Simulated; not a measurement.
# SnGeTe2: further runs on a relaxed guess, part 2 of 3

The task, for SnGeTe2: compute bands, density of states and charges, tighten the relaxation, compute its phonons and locate the band edges and the effective masses.

DFT PBE, scalar-relativistic, plane waves, PAW. Earlier steps stand in the parts before.

### Step 3. Tight relaxation for the response runs, on the response runs' mesh and smearing

The input, input.yaml:

```yaml
crystal:
  lattice:
    - [4.5478799456, 0.0, -0.0158399575]
    - [0.0, 4.370821578, 0.0]
    - [-0.2377923274, 0.0, 6.3120408801]
  atoms:
    - { symbol: Sn, position: [0.5118894522, 0.5, 0.4938179226] }
    - { symbol: Ge, position: [0.9721845581, 0.0, 0.0157332203] }
    - { symbol: Te, position: [0.0397162403, 0.0, 0.4661631508] }
    - { symbol: Te, position: [0.5602098693, 0.5, 0.9822856664] }
basis:
  ecutwfc: 420
kpoints:
  mp_grid: { grid: [8, 8, 6] }
hamiltonian:
  xc: pbe
scf:
  occupations: { method: gaussian, width: 0.01 }
output:
  forces: true
  stress: true
  eigenvalues: true
relax:
  adjacent_minimum: "off"
  f_tol: 0.001
  max_steps: 60
  cell: { stress_tol: 0.01 }
```

On the command line:

```console
dft run input.yaml --threads 1 --pin off --max-ram 2560MiB --backend cpu --events-out ev --progress --plain --runs-dir out
```

What it wrote:

```text
Warning: RAYON_NUM_THREADS=1 ignored (pool sized by the plan → 1); use --threads N
Engine: dft, x86_64-unknown-linux-gnu
Pseudopotentials: kind: paw
Pseudopotential: Sn, paw, valence charge 14, recommended cutoff 420 eV (normal), Sn.paw
Pseudopotential: Ge, paw, valence charge 14, recommended cutoff 420 eV (normal), Ge.paw
Pseudopotential: Te, paw, valence charge 16, recommended cutoff 420 eV (normal), Te.paw
Functional definition: PBE
  parameter kappa = 0.804
  parameter beta = 0.06672455060314922
  exchange = pbe_x(kappa = kappa, mu = beta*pi^2/3)
  correlation = pbe_c(beta = beta)
Crystal: 4 atoms, lattice volume = 125.454 Å³
Basis set: ecut = 420 eV, 2483 PW (Γ), exchange–correlation on 64×60×90 points (8 copies of the dense FFT grid, shifted against one another)
Bands: 36, of which v1, the nominal top of the filled ones, is band 30 counted from 1 (29 counted from 0)
Symmetry: 2 space group operations
Space group: Pm (ITA 6), of the structure as read, at distance tolerance 5.0e-5 Å
k-points: 130 of 384 (time reversal used)
Non-local potential: Sn, projectors of the file, l = 0: 2, l = 1: 2, l = 2: 2, l = 3: 2
Non-local potential: Ge, projectors of the file, l = 0: 2, l = 1: 2, l = 2: 3, l = 3: 1
Non-local potential: Te, projectors of the file, l = 0: 2, l = 1: 2, l = 2: 2, l = 3: 2
PAW form: soft (Blöchl's): semilocal exchange-correlation on the pseudo side does not see the compensation charge
PAW one-centre angular grid: Sn, 590 points (default); XC on 64 Gauss nodes
PAW one-centre angular grid: Ge, 590 points (default); XC on 64 Gauss nodes
PAW one-centre angular grid: Te, 590 points (default); XC on 64 Gauss nodes
Initial density: superposition of atomic densities (neutral atoms: chi_scale 0, normalization atom), corrected by the library's trained network
Initial wavefunctions: pseudopotential atomic-orbital guess
Functional: x = pbe(κ = 0.804, μ = 0.2195149727645171), c = pbe(β = 0.06672455060314922)
SCF iter   1: F=—  HF=-24279.799011 eV  |F-HF|=—  |Δ(HF+E_count)|=         —  Δρ=1.32e-3  dr2=3.59e-3  ethr=1.77e-3  ⟨swp⟩=7.9  Hψ=20488  notcnv=0
preconditioner: auto → Resta (q_TF=auto, 2.413 Å⁻¹)  ε∞=4.5  [insulator: Δε(μ)=0.148 eV  Ē_g=7.939 eV  σ=0.010 eV  W_gap=1.00  n_scr=30 (ndim 8)  ℏωp=14.8 eV  f_vac=0.016  D(μ)=0.00/eV (n_scr^D=0)  ε∞_Penn≈4.5]
SCF iter   2: F=—  HF=-24279.796468 eV  |F-HF|=—  |Δ(HF+E_count)|=   2.54e-3  Δρ=7.06e-4  dr2=7.43e-4  ethr=5.98e-6  ⟨swp⟩=2.9  Hψ=10477  notcnv=0  defer=199
SCF iter   3: F=—  HF=-24279.796551 eV  |F-HF|=—  |Δ(HF+E_count)|=   8.32e-5  Δρ=2.28e-4  dr2=6.32e-5  ethr=1.24e-6  ⟨swp⟩=2.0  Hψ=7012  notcnv=0  defer=199
SCF iter   4: F=—  HF=-24279.796549 eV  |F-HF|=—  |Δ(HF+E_count)|=   2.24e-6  Δρ=9.90e-5  dr2=1.24e-5  ethr=1.05e-7  ⟨swp⟩=2.0  Hψ=7074  notcnv=0  defer=199
SCF iter   5: F=—  HF=-24279.796555 eV  |F-HF|=—  |Δ(HF+E_count)|=   6.22e-6  Δρ=2.63e-5  dr2=1.04e-6  ethr=2.07e-8  ⟨swp⟩=2.0  Hψ=8381  notcnv=0  defer=199
SCF iter   6: F=—  HF=-24279.796555 eV  |F-HF|=—  |Δ(HF+E_count)|=   1.56e-7  Δρ=1.17e-5  dr2=1.92e-7  ethr=1.73e-9  ⟨swp⟩=2.0  Hψ=7071  notcnv=0  defer=199
SCF iter   7: F=-24279.796555 eV  HF=-24279.796555 eV  |F-HF|=1.70e-8  |Δ(HF+E_count)|=   1.12e-7  Δρ=3.02e-6  dr2=1.55e-8  ethr=1.67e-10  ⟨swp⟩=9.6  Hψ=19920  notcnv=0
SCF 1 converged in 7 iterations: F = -24279.796555 eV  dr2 = 1.55e-8
relax step   1: F+E_penalty+E_count = -24279.79655538 eV  Δ(F+E_penalty+E_count) = +0.000e0 eV  max|allowed force component| = 8.150e-3 eV/Å  Δτ_max = 0.0000 Å  P = +0.016 GPa  Ω = 125.454 Å³  (7 SCF iters, dr2 threshold 1.00e-7 eV, accepted)
Crystal: 4 atoms, lattice volume = 125.505 Å³
Initial density: handed on by an earlier stage of this run
Initial wavefunctions: those handed on with the density
iter 1 solved again at ethr=1.05e-8 eV; its pass at ethr=3.10e-3 eV (dr2=6.30e-6 eV) is discarded
SCF iter   1: F=—  HF=-24279.796600 eV  |F-HF|=—  |Δ(HF+E_count)|=         —  Δρ=6.52e-5  dr2=6.25e-6  ethr=1.05e-8  ⟨swp⟩=3.0  Hψ=23329  notcnv=0
preconditioner: auto → Resta (q_TF=auto, 2.413 Å⁻¹)  ε∞=4.5  [insulator: Δε(μ)=0.161 eV  Ē_g=7.939 eV  σ=0.010 eV  W_gap=1.00  n_scr=30 (ndim 8)  ℏωp=14.8 eV  f_vac=0.016  D(μ)=0.00/eV (n_scr^D=0)  ε∞_Penn≈4.5]
SCF iter   2: F=—  HF=-24279.796586 eV  |F-HF|=—  |Δ(HF+E_count)|=   1.43e-5  Δρ=3.73e-5  dr2=1.65e-6  ethr=1.04e-8  ⟨swp⟩=1.8  Hψ=4898  notcnv=0
SCF iter   3: F=—  HF=-24279.796586 eV  |F-HF|=—  |Δ(HF+E_count)|=   4.82e-7  Δρ=9.22e-6  dr2=1.10e-7  ethr=2.74e-9  ⟨swp⟩=2.0  Hψ=7136  notcnv=0
SCF iter   4: F=—  HF=-24279.796586 eV  |F-HF|=—  |Δ(HF+E_count)|=   2.72e-8  Δρ=2.88e-6  dr2=1.39e-8  ethr=1.84e-10  ⟨swp⟩=2.0  Hψ=7280  notcnv=0
SCF iter   5: F=-24279.796586 eV  HF=-24279.796586 eV  |F-HF|=7.17e-10  |Δ(HF+E_count)|=  8.95e-10  Δρ=9.28e-7  dr2=1.37e-9  ethr=6.92e-12  ⟨swp⟩=5.3  Hψ=17177  notcnv=0
SCF 2 converged in 5 iterations: F = -24279.796586 eV  dr2 = 1.37e-9
relax step   2: F+E_penalty+E_count = -24279.79658561 eV  Δ(F+E_penalty+E_count) = -3.024e-5 eV  max|allowed force component| = 5.957e-3 eV/Å  Δτ_max = 0.0017 Å  P = -0.007 GPa  Ω = 125.505 Å³  energy of the carried Pulay correction = -8.065e-6 eV  (5 SCF iters, dr2 threshold 4.15e-9 eV, accepted)
Crystal: 4 atoms, lattice volume = 125.491 Å³
iter 1 solved again at ethr=2.82e-8 eV; its pass at ethr=3.10e-3 eV (dr2=1.69e-5 eV) is discarded
SCF iter   1: F=—  HF=-24279.796643 eV  |F-HF|=—  |Δ(HF+E_count)|=         —  Δρ=1.33e-4  dr2=1.81e-5  ethr=2.82e-8  ⟨swp⟩=3.0  Hψ=24100  notcnv=0
preconditioner: auto → Resta (q_TF=auto, 2.413 Å⁻¹)  ε∞=4.5  [insulator: Δε(μ)=0.166 eV  Ē_g=7.939 eV  σ=0.010 eV  W_gap=1.00  n_scr=30 (ndim 8)  ℏωp=14.8 eV  f_vac=0.016  D(μ)=0.00/eV (n_scr^D=0)  ε∞_Penn≈4.5]
SCF iter   2: F=—  HF=-24279.796629 eV  |F-HF|=—  |Δ(HF+E_count)|=   1.36e-5  Δρ=8.06e-5  dr2=6.70e-6  ethr=2.82e-8  ⟨swp⟩=1.0  Hψ=4680  notcnv=0
SCF iter   3: F=—  HF=-24279.796629 eV  |F-HF|=—  |Δ(HF+E_count)|=   2.27e-7  Δρ=8.53e-6  dr2=8.97e-8  ethr=1.12e-8  ⟨swp⟩=2.6  Hψ=6146  notcnv=0
SCF iter   4: F=—  HF=-24279.796631 eV  |F-HF|=—  |Δ(HF+E_count)|=   1.58e-6  Δρ=3.63e-6  dr2=1.60e-8  ethr=1.49e-10  ⟨swp⟩=2.0  Hψ=8559  notcnv=0
SCF iter   5: F=—  HF=-24279.796631 eV  |F-HF|=—  |Δ(HF+E_count)|=   2.48e-9  Δρ=1.49e-6  dr2=2.95e-9  ethr=2.67e-11  ⟨swp⟩=2.0  Hψ=7276  notcnv=0
SCF iter   6: F=-24279.796631 eV  HF=-24279.796631 eV  |F-HF|=2.36e-10  |Δ(HF+E_count)|=   1.87e-9  Δρ=4.14e-7  dr2=2.76e-10  ethr=3.70e-12  ⟨swp⟩=5.1  Hψ=16395  notcnv=0
SCF 3 converged in 6 iterations: F = -24279.796631 eV  dr2 = 2.76e-10
relax step   3: F+E_penalty+E_count = -24279.79663077 eV  Δ(F+E_penalty+E_count) = -4.516e-5 eV  max|allowed force component| = 2.876e-3 eV/Å  Δτ_max = 0.0051 Å  P = -0.005 GPa  Ω = 125.491 Å³  energy of the carried Pulay correction = -5.769e-6 eV  (6 SCF iters, dr2 threshold 2.22e-9 eV, accepted)
Crystal: 4 atoms, lattice volume = 125.504 Å³
iter 1 solved again at ethr=1.27e-8 eV; its pass at ethr=3.10e-3 eV (dr2=7.61e-6 eV) is discarded
SCF iter   1: F=—  HF=-24279.796652 eV  |F-HF|=—  |Δ(HF+E_count)|=         —  Δρ=8.08e-5  dr2=8.04e-6  ethr=1.27e-8  ⟨swp⟩=3.0  Hψ=24349  notcnv=0
preconditioner: auto → Resta (q_TF=auto, 2.413 Å⁻¹)  ε∞=4.5  [insulator: Δε(μ)=0.170 eV  Ē_g=7.939 eV  σ=0.010 eV  W_gap=1.00  n_scr=30 (ndim 8)  ℏωp=14.8 eV  f_vac=0.016  D(μ)=0.00/eV (n_scr^D=0)  ε∞_Penn≈4.5]
SCF iter   2: F=—  HF=-24279.796638 eV  |F-HF|=—  |Δ(HF+E_count)|=   1.38e-5  Δρ=4.86e-5  dr2=2.77e-6  ethr=1.27e-8  ⟨swp⟩=1.0  Hψ=4680  notcnv=0
SCF iter   3: F=—  HF=-24279.796638 eV  |F-HF|=—  |Δ(HF+E_count)|=   1.60e-7  Δρ=6.45e-6  dr2=5.33e-8  ethr=4.62e-9  ⟨swp⟩=2.2  Hψ=5592  notcnv=0
SCF iter   4: F=—  HF=-24279.796638 eV  |F-HF|=—  |Δ(HF+E_count)|=   1.59e-9  Δρ=2.56e-6  dr2=9.18e-9  ethr=8.89e-11  ⟨swp⟩=2.0  Hψ=7622  notcnv=0
SCF iter   5: F=—  HF=-24279.796638 eV  |F-HF|=—  |Δ(HF+E_count)|=  6.55e-11  Δρ=9.95e-7  dr2=1.41e-9  ethr=1.53e-11  ⟨swp⟩=2.0  Hψ=7272  notcnv=0
SCF iter   6: F=-24279.796638 eV  HF=-24279.796638 eV  |F-HF|=1.35e-10  |Δ(HF+E_count)|=  7.86e-10  Δρ=3.26e-7  dr2=1.62e-10  ethr=1.00e-12  ⟨swp⟩=5.0  Hψ=16655  notcnv=0
SCF 4 converged in 6 iterations: F = -24279.796638 eV  dr2 = 1.62e-10
relax step   4: F+E_penalty+E_count = -24279.79663784 eV  Δ(F+E_penalty+E_count) = -7.069e-6 eV  max|allowed force component| = 1.946e-3 eV/Å  Δτ_max = 0.0031 Å  P = -0.008 GPa  Ω = 125.504 Å³  energy of the carried Pulay correction = -7.793e-6 eV  (6 SCF iters, dr2 threshold 5.17e-10 eV, accepted)
Crystal: 4 atoms, lattice volume = 125.482 Å³
iter 1 solved again at ethr=2.01e-9 eV; its pass at ethr=3.10e-3 eV (dr2=1.21e-6 eV) is discarded
SCF iter   1: F=—  HF=-24279.796656 eV  |F-HF|=—  |Δ(HF+E_count)|=         —  Δρ=2.94e-5  dr2=1.20e-6  ethr=2.01e-9  ⟨swp⟩=3.0  Hψ=23265  notcnv=0
preconditioner: auto → Resta (q_TF=auto, 2.413 Å⁻¹)  ε∞=4.5  [insulator: Δε(μ)=0.169 eV  Ē_g=7.940 eV  σ=0.010 eV  W_gap=1.00  n_scr=30 (ndim 8)  ℏωp=14.8 eV  f_vac=0.016  D(μ)=0.00/eV (n_scr^D=0)  ε∞_Penn≈4.5]
SCF iter   2: F=—  HF=-24279.796643 eV  |F-HF|=—  |Δ(HF+E_count)|=   1.37e-5  Δρ=1.64e-5  dr2=2.81e-7  ethr=1.99e-9  ⟨swp⟩=2.1  Hψ=5612  notcnv=0
SCF iter   3: F=—  HF=-24279.796643 eV  |F-HF|=—  |Δ(HF+E_count)|=   6.37e-9  Δρ=4.28e-6  dr2=2.29e-8  ethr=4.69e-10  ⟨swp⟩=2.0  Hψ=7151  notcnv=0
SCF iter   4: F=—  HF=-24279.796643 eV  |F-HF|=—  |Δ(HF+E_count)|=  5.09e-10  Δρ=1.32e-6  dr2=2.54e-9  ethr=3.82e-11  ⟨swp⟩=2.0  Hψ=7277  notcnv=0
SCF iter   5: F=-24279.796643 eV  HF=-24279.796643 eV  |F-HF|=1.64e-10  |Δ(HF+E_count)|=  2.00e-10  Δρ=4.46e-7  dr2=2.77e-10  ethr=1.00e-12  ⟨swp⟩=3.5  Hψ=17757  notcnv=0
SCF 5 converged in 5 iterations: F = -24279.796643 eV  dr2 = 2.77e-10
relax step   5: F+E_penalty+E_count = -24279.79664256 eV  Δ(F+E_penalty+E_count) = -4.718e-6 eV  max|allowed force component| = 1.392e-3 eV/Å  Δτ_max = 0.0011 Å  P = +0.002 GPa  Ω = 125.482 Å³  energy of the carried Pulay correction = -4.407e-6 eV  (5 SCF iters, dr2 threshold 2.88e-10 eV, accepted)
Crystal: 4 atoms, lattice volume = 125.486 Å³
iter 1 solved again at ethr=2.95e-10 eV; its pass at ethr=3.10e-3 eV (dr2=1.77e-7 eV) is discarded
SCF iter   1: F=—  HF=-24279.796656 eV  |F-HF|=—  |Δ(HF+E_count)|=         —  Δρ=1.42e-5  dr2=1.94e-7  ethr=2.95e-10  ⟨swp⟩=3.1  Hψ=23544  notcnv=0
SCF iter   2: F=—  HF=-24279.796643 eV  |F-HF|=—  |Δ(HF+E_count)|=   1.38e-5  Δρ=8.42e-6  dr2=6.48e-8  ethr=2.95e-10  ⟨swp⟩=2.0  Hψ=6747  notcnv=0
SCF iter   3: F=—  HF=-24279.796643 eV  |F-HF|=—  |Δ(HF+E_count)|=   5.19e-9  Δρ=1.44e-6  dr2=2.36e-9  ethr=1.08e-10  ⟨swp⟩=2.2  Hψ=7407  notcnv=0
SCF iter   4: F=—  HF=-24279.796643 eV  |F-HF|=—  |Δ(HF+E_count)|=  4.44e-10  Δρ=4.68e-7  dr2=2.87e-10  ethr=3.94e-12  ⟨swp⟩=2.0  Hψ=7273  notcnv=0
SCF iter   5: F=-24279.796643 eV  HF=-24279.796643 eV  |F-HF|=2.18e-11  |Δ(HF+E_count)|=  3.64e-11  Δρ=1.95e-7  dr2=4.19e-11  ethr=1.00e-12  ⟨swp⟩=5.0  Hψ=16628  notcnv=0
SCF 6 converged in 5 iterations: F = -24279.796643 eV  dr2 = 4.19e-11
relax step   6: F+E_penalty+E_count = -24279.79664256 eV  Δ(F+E_penalty+E_count) = -6.192e-9 eV  max|allowed force component| = 1.928e-4 eV/Å  Δτ_max = 0.0006 Å  P = +0.000 GPa  Ω = 125.486 Å³  energy of the carried Pulay correction = -4.995e-6 eV  (5 SCF iters, dr2 threshold 1.21e-10 eV, accepted)
Initial wavefunctions: pseudopotential atomic-orbital guess (no wavefunctions were taken with the density)
iter 1 solved again at ethr=1.77e-7 eV; its pass at ethr=3.10e-3 eV (dr2=1.06e-4 eV) is discarded
SCF iter   1: F=—  HF=-24279.796527 eV  |F-HF|=—  |Δ(HF+E_count)|=         —  Δρ=7.44e-5  dr2=1.45e-7  ethr=1.77e-7  ⟨swp⟩=3.6  Hψ=32766  notcnv=0
SCF iter   2: F=—  HF=-24279.796613 eV  |F-HF|=—  |Δ(HF+E_count)|=   8.61e-5  Δρ=3.76e-5  dr2=3.67e-8  ethr=2.42e-10  ⟨swp⟩=2.7  Hψ=8805  notcnv=0
SCF iter   3: F=—  HF=-24279.796648 eV  |F-HF|=—  |Δ(HF+E_count)|=   3.50e-5  Δρ=1.04e-6  dr2=3.79e-10  ethr=6.12e-11  ⟨swp⟩=2.0  Hψ=5459  notcnv=0
SCF iter   4: F=—  HF=-24279.796648 eV  |F-HF|=—  |Δ(HF+E_count)|=   2.16e-8  Δρ=1.72e-7  dr2=3.20e-11  ethr=1.00e-12  ⟨swp⟩=2.2  Hψ=8412  notcnv=0
SCF iter   5: F=—  HF=-24279.796648 eV  |F-HF|=—  |Δ(HF+E_count)|=  6.55e-11  Δρ=5.84e-8  dr2=4.05e-12  ethr=1.00e-12  ⟨swp⟩=1.0  Hψ=4680  notcnv=0
SCF iter   6: F=-24279.796648 eV  HF=-24279.796648 eV  |F-HF|=3.64e-12  |Δ(HF+E_count)|=  3.64e-12  Δρ=1.10e-8  dr2=2.53e-13  ethr=1.00e-12  ⟨swp⟩=6.0  Hψ=18248  notcnv=0
SCF 7 converged in 6 iterations: F = -24279.796648 eV  dr2 = 2.53e-13
relax step   7: F+E_penalty+E_count = -24279.79664790 eV  Δ(F+E_penalty+E_count) = -5.339e-6 eV  max|allowed force component| = 1.938e-4 eV/Å  Δτ_max = 0.0000 Å  P = +0.000 GPa  Ω = 125.486 Å³  stress off target by 1.21e-3 GPa  SCF on the basis re-selected at this cell (its energy is not comparable with the rows above)  (6 SCF iters)
basis re-selected at this cell: Δ(F+E_penalty+E_count) = -5.339e-6 eV, ΔP = -0.000 GPa vs the last step (what re-selecting the basis moved, of the pressure what is left beyond the Pulay correction that the steps carried, after the strain that the cell walked since its last selection, with what the two solves' SCF thresholds leave and, on support functions, any second-order correction that the steps lacked; it is no measure of the basis error at this ecutwfc). This SCF's stress stands 1.21e-3 GPa from its target on what of the cell is left free (relax.cell.stress_tol is 1.00e-2 GPa) and its largest allowed force component is 1.94e-4 eV/Å (relax.f_tol is 1.00e-3 eV/Å): within both
SCF converged after 6 iterations
Free energy (F): -24279.796648 eV
Harris-Foulkes:  -24279.796648 eV  (|F-HF|=3.64e-12)
Internal energy: -24279.796648 eV  (E = F + TS)
E sigma→0 (E₀):  -24279.796648 eV
Fermi energy:    8.538835 eV
--- Per-component energies (eV) ---
  E_band       = -802.134747
  E_kinetic    = 653.864104
  E_local      = -5987.900886  (includes V_loc(G=0)·N_el)
  E_nonlocal   = -239.732356
  E_hartree    = 3276.373469
  E_xc         = -706.113816
  E_vxc        = -367.459964  (∫ρ·V_xc dr)
  E_paw        = -15472.628851  (= ΣΔE_a)
  E_vpaw       = -1413.652555  (= ΣTr[D̂ρ^β])
  E_aug_tail   = -0.000023  (compensation charges beyond the density's cutoff)
  E_ewald      = -5803.658289
  E_smearing   = -0.000000  (= −TS)
  E_closure    = 0.000000  (closes the sum)
  Σ components = -24279.796648   (vs F -24279.796648, Δ=0.00e0)
--- Forces (eV/Å), atoms counted from 1 ---
  atom   1  Sn    -0.00000128     0.00000000     0.00001695
  atom   2  Ge    -0.00005677     0.00000000    -0.00019377
  atom   3  Te     0.00003727     0.00000000     0.00017958
  atom   4  Te     0.00002078     0.00000000    -0.00000281
  max |Σ_I F_I| component: 4.31e-8 eV/Å
--- Stress (GPa, compression-positive) ---
       -0.000246       0.000000      -0.000558
        0.000000       0.000187       0.000000
       -0.000558       0.000000       0.001002
  P = ⅓ Tr σ = 0.0003 GPa (0.003 kbar)
--- Band table (eV; the first three rows and the last of 130) ---
  k-point 0: bands = ["-28.4383", "-28.4362", "-28.4350", "-28.4294", "-28.4262", "-28.4222", "-28.4217", "-28.4162", "-28.4062", "-28.4030", "-16.5239", "-16.5231", "-16.5153", "-16.5118", "-16.5085", "-13.2221", "-13.2116", "-13.2099", "-13.2044", "-13.2005", "-4.1237", "-2.5699", "1.2316", "3.4973", "3.6713", "5.0726", "5.1424", "6.6358", "6.6537", "6.6785", "10.3532", "11.2444", "11.4881", "11.6929", "13.3295", "13.4231"]
  k-point 1: bands = ["-28.4383", "-28.4362", "-28.4350", "-28.4294", "-28.4262", "-28.4222", "-28.4217", "-28.4162", "-28.4062", "-28.4030", "-16.5239", "-16.5231", "-16.5153", "-16.5118", "-16.5085", "-13.2220", "-13.2116", "-13.2099", "-13.2045", "-13.2005", "-4.0505", "-2.7084", "1.2538", "3.2043", "4.0247", "5.1759", "5.2183", "6.4724", "6.5451", "7.1314", "10.3864", "10.6417", "11.5762", "11.6167", "13.1637", "13.1915"]
  k-point 2: bands = ["-28.4383", "-28.4362", "-28.4350", "-28.4294", "-28.4262", "-28.4222", "-28.4217", "-28.4162", "-28.4062", "-28.4030", "-16.5240", "-16.5231", "-16.5153", "-16.5118", "-16.5085", "-13.2219", "-13.2116", "-13.2099", "-13.2045", "-13.2006", "-3.8442", "-3.0383", "1.3679", "2.6689", "4.8367", "5.4314", "5.5252", "6.1658", "6.2233", "7.7379", "9.6229", "10.5750", "11.6640", "11.8100", "12.2988", "12.7998"]
  k-point 129: bands = ["-28.4381", "-28.4357", "-28.4354", "-28.4282", "-28.4265", "-28.4225", "-28.4206", "-28.4166", "-28.4057", "-28.4028", "-16.5251", "-16.5223", "-16.5142", "-16.5128", "-16.5079", "-13.2265", "-13.2129", "-13.2071", "-13.2021", "-13.1977", "-2.5268", "-2.4548", "0.3316", "1.3575", "3.8570", "3.8655", "4.2927", "4.3045", "7.3385", "7.8866", "9.6128", "9.6521", "13.0050", "13.0284", "13.2008", "13.3458"]
--- Relaxed structure (6 steps of the walk, 6 accepted, 1 SCFs on fresh bases) ---
  F+E_penalty+E_count = -24279.79664790 eV   max|allowed force component| = 1.938e-4 eV/Å   (the final SCF, on the basis selected at the relaxed cell)
  cell:  # Å, volume = 125.4858 Å³
    - [4.542338582846442, -3.3327136255441065e-19, -0.018717706443260936]
    - [-3.225432117515738e-19, 4.373726788976511, -6.450864235031828e-19]
    - [-0.2414783104323316, -9.140417891796439e-19, 6.317303969589262]
  atoms:
    - { symbol: Sn, position: [0.5129140198467678, 0.5, 0.4950458344214286] }
    - { symbol: Ge, position: [0.9726287597944703, -2.2467928823876875e-33, 0.015938711767789653] }
    - { symbol: Te, position: [0.03921828931842257, 1.2638915260041235e-33, 0.4653146345553556] }
    - { symbol: Te, position: [0.5592390509403397, 0.5, 0.9817007793554261] }
```

Wall time 11 min (1 thread of Intel Xeon at 2.50GHz (Skylake/Cascade Lake), shared host); peak memory 0.72 GiB.

The steps of the relaxation:

```csv
step,E - E(step 1) (eV/cell),largest force component (eV/Å),pressure (GPa),volume (Å³)
1,0.0000,0.0081,0.02,125.45
2,0.0000,0.0060,-0.01,125.51
3,-0.0001,0.0029,0.00,125.49
4,-0.0001,0.0019,-0.01,125.50
5,-0.0001,0.0014,0.00,125.48
6,-0.0001,0.0002,0.00,125.49
7,-0.0001,0.0002,0.00,125.49
```

Step 1 is the start. Step 7 repeats the geometry before it on a plane-wave basis chosen anew for that cell, so its energy need not be comparable with the rows above.

|  | before | after | change |
| --- | --- | --- | --- |
| a (Å) | 4.548 | 4.542 | -0.1 % |
| b (Å) | 4.371 | 4.374 | +0.1 % |
| c (Å) | 6.317 | 6.322 | +0.1 % |
| β (°) | 92.36 | 92.43 | +0.1 % |
| volume (Å³/atom) | 31.36 | 31.37 | 0.0 % |
| shortest distance (Å) | 2.849 | 2.844 | -0.2 % |
| space group (0.01 Å) | Pm | Pm | same |

Forces and stress were held to the start's 2 operations: a distortion of lower symmetry was not tested.

(Part 2 of 3 ends here.)
